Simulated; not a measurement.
**ScZn (Pm-3m): convergence test of the plane-wave cutoff from a Python script**

How high a cutoff does ScZn (Pm-3m) need? Wanted for ScZn (Pm-3m): a convergence test of the plane-wave cutoff.

Program: an electronic-structure code, driven from Python. Level of theory: DFT PBEsol, plane waves, PAW. These are calculated values, not measurements.

### 1 The structure

It takes space group Pm-3m (No. 221, cubic). The conventional cell has a = 3.350 Å, b = 3.350 Å, c = 3.350 Å, α = 90.00°, β = 90.00°, γ = 90.00°. Around Sc (site symmetry m-3m) lie 8 Zn at 2.90 Å. Zn (site symmetry m-3m) has 8 Sc at 2.90 Å as nearest neighbours.

The script holds or builds the structure itself.

### 2 The code

sczn.py reads:

```python
'''Cutoff test for ScZn.'''

import warnings

import dft as az
from tabulate import tabulate


def main() -> None:
    warnings.simplefilter('ignore', az.DeckWarning)

    structure = (
        az.Lattice.of((3.35, 0.0, 0.0), (0.0, 3.35, 0.0), (0.0, 0.0, 3.35))
        .atom('Sc', (0.0, 0.0, 0.0))
        .atom('Zn', (0.5, 0.5, 0.5))
    )

    setup = (
        structure.calculation()
        .functional('PBEsol')
        .kpoints(9)
        .occupations(az.OccupationsMethod.FERMI_DIRAC, width=0.3)
        .mixing('broyden', beta=0.1)
        .scf(lower_state_search='standard')
    )

    rows = []
    for value in [300, 350, 400, 450, 500]:
        r = setup.basis(value).run(threads=1).report
        rows.append((value, r['free_energy_ev'] / len(r['lattice']['sites']), r['n_iterations'], r['n_pw']))

    print(tabulate(rows, headers=['cutoff (eV)', 'F/atom (eV)', 'iterations', 'plane waves'], floatfmt='.4f', tablefmt='grid'))

    # the last row is the reference
    for row in rows[:-1]:
        shift = 1000 * (row[1] - rows[-1][1])
        print(f'{row[0]}: {shift:+.2f} meV/atom' + ('  (within 2 meV)' if abs(shift) < 2 else ''))


if __name__ == '__main__':
    main()
```

### 3 What the engine is handed

The package turns the script's settings into the engine's input (first run):

```yaml
crystal:
  lattice:
    - [3.35, 0.0, 0.0]
    - [0.0, 3.35, 0.0]
    - [0.0, 0.0, 3.35]
  atoms:
    - { symbol: Sc, position: [0.0, 0.0, 0.0] }
    - { symbol: Zn, position: [0.5, 0.5, 0.5] }
basis:
  ecutwfc: 300.0
kpoints:
  mp_grid:
    grid: [9, 9, 9]
hamiltonian:
  xc: pbesol
scf:
  lower_state_search: standard
  mixing:
    algorithm: broyden
    beta: 0.1
  occupations:
    method: fermi_dirac
    width: 0.3
```

### 4 The run

Run with:

```
$ python sczn.py
```

What it wrote:

```text
+---------------+---------------+--------------+---------------+
|   cutoff (eV) |   F/atom (eV) |   iterations |   plane waves |
+===============+===============+==============+===============+
|           300 |    -2696.5631 |           12 |           461 |
+---------------+---------------+--------------+---------------+
|           350 |    -2696.6336 |           11 |           587 |
+---------------+---------------+--------------+---------------+
|           400 |    -2696.6373 |           11 |           691 |
+---------------+---------------+--------------+---------------+
|           450 |    -2696.6380 |           13 |           799 |
+---------------+---------------+--------------+---------------+
|           500 |    -2696.6383 |           10 |           949 |
+---------------+---------------+--------------+---------------+
300: +75.17 meV/atom
350: +4.72 meV/atom
400: +1.00 meV/atom  (within 2 meV)
450: +0.28 meV/atom  (within 2 meV)
```

Wall time 8.6 s (1 thread of Arm Neoverse V1, shared host); peak memory 0.37 GiB.

### 5 What changed from run to run

The engine's inputs for some of the other runs:

Run 3, against run 1:

```diff
@@ -10 +10 @@
-  ecutwfc: 300.0
+  ecutwfc: 400.0
```

Run 4, against run 1:

```diff
@@ -10 +10 @@
-  ecutwfc: 300.0
+  ecutwfc: 450.0
```

Run 5, against run 1:

```diff
@@ -10 +10 @@
-  ecutwfc: 300.0
+  ecutwfc: 500.0
```

### 6 The runs side by side

The 5 runs, in the order started:

| run | cutoff (eV) | energy from run 5 (meV/atom) | SCF cycles | CPU time (s) |
| --- | --- | --- | --- | --- |
| 1 | 300 | 75.17 | 12 | 1.2 |
| 2 | 350 | 4.72 | 11 | 1.3 |
| 3 | 400 | 1.00 | 11 | 1.4 |
| 4 | 450 | 0.28 | 13 | 1.7 |
| 5 | 500 | 0.00 | 10 | 1.8 |

Energies are free energies F = E - TS of the smeared occupations. 

### 7 Results

| quantity | value |
| --- | --- |
| runs compared | 5 |
| last run but one, from the last | +0.28 meV/atom |
| within 5 meV/atom of the last run from | 350 |

In words: Runs 1, 2: each has a cutoff far under the recommended one, so what rests on them isn't a property of the system. From 400 eV on it stays within 2 meV an atom of the value at 500 eV; the first row (300 eV) is off by 75.2 meV and the last but one by 0.28 meV. The energy falls steadily, as expected when plane waves are added. What to keep in mind:
- The smearing is wide enough that free energy and stress hold a thermal part of the electrons.
- Shifts are counted from the last row, which is itself no proven limit.
- The script silences the program's warnings, which a real study should read.
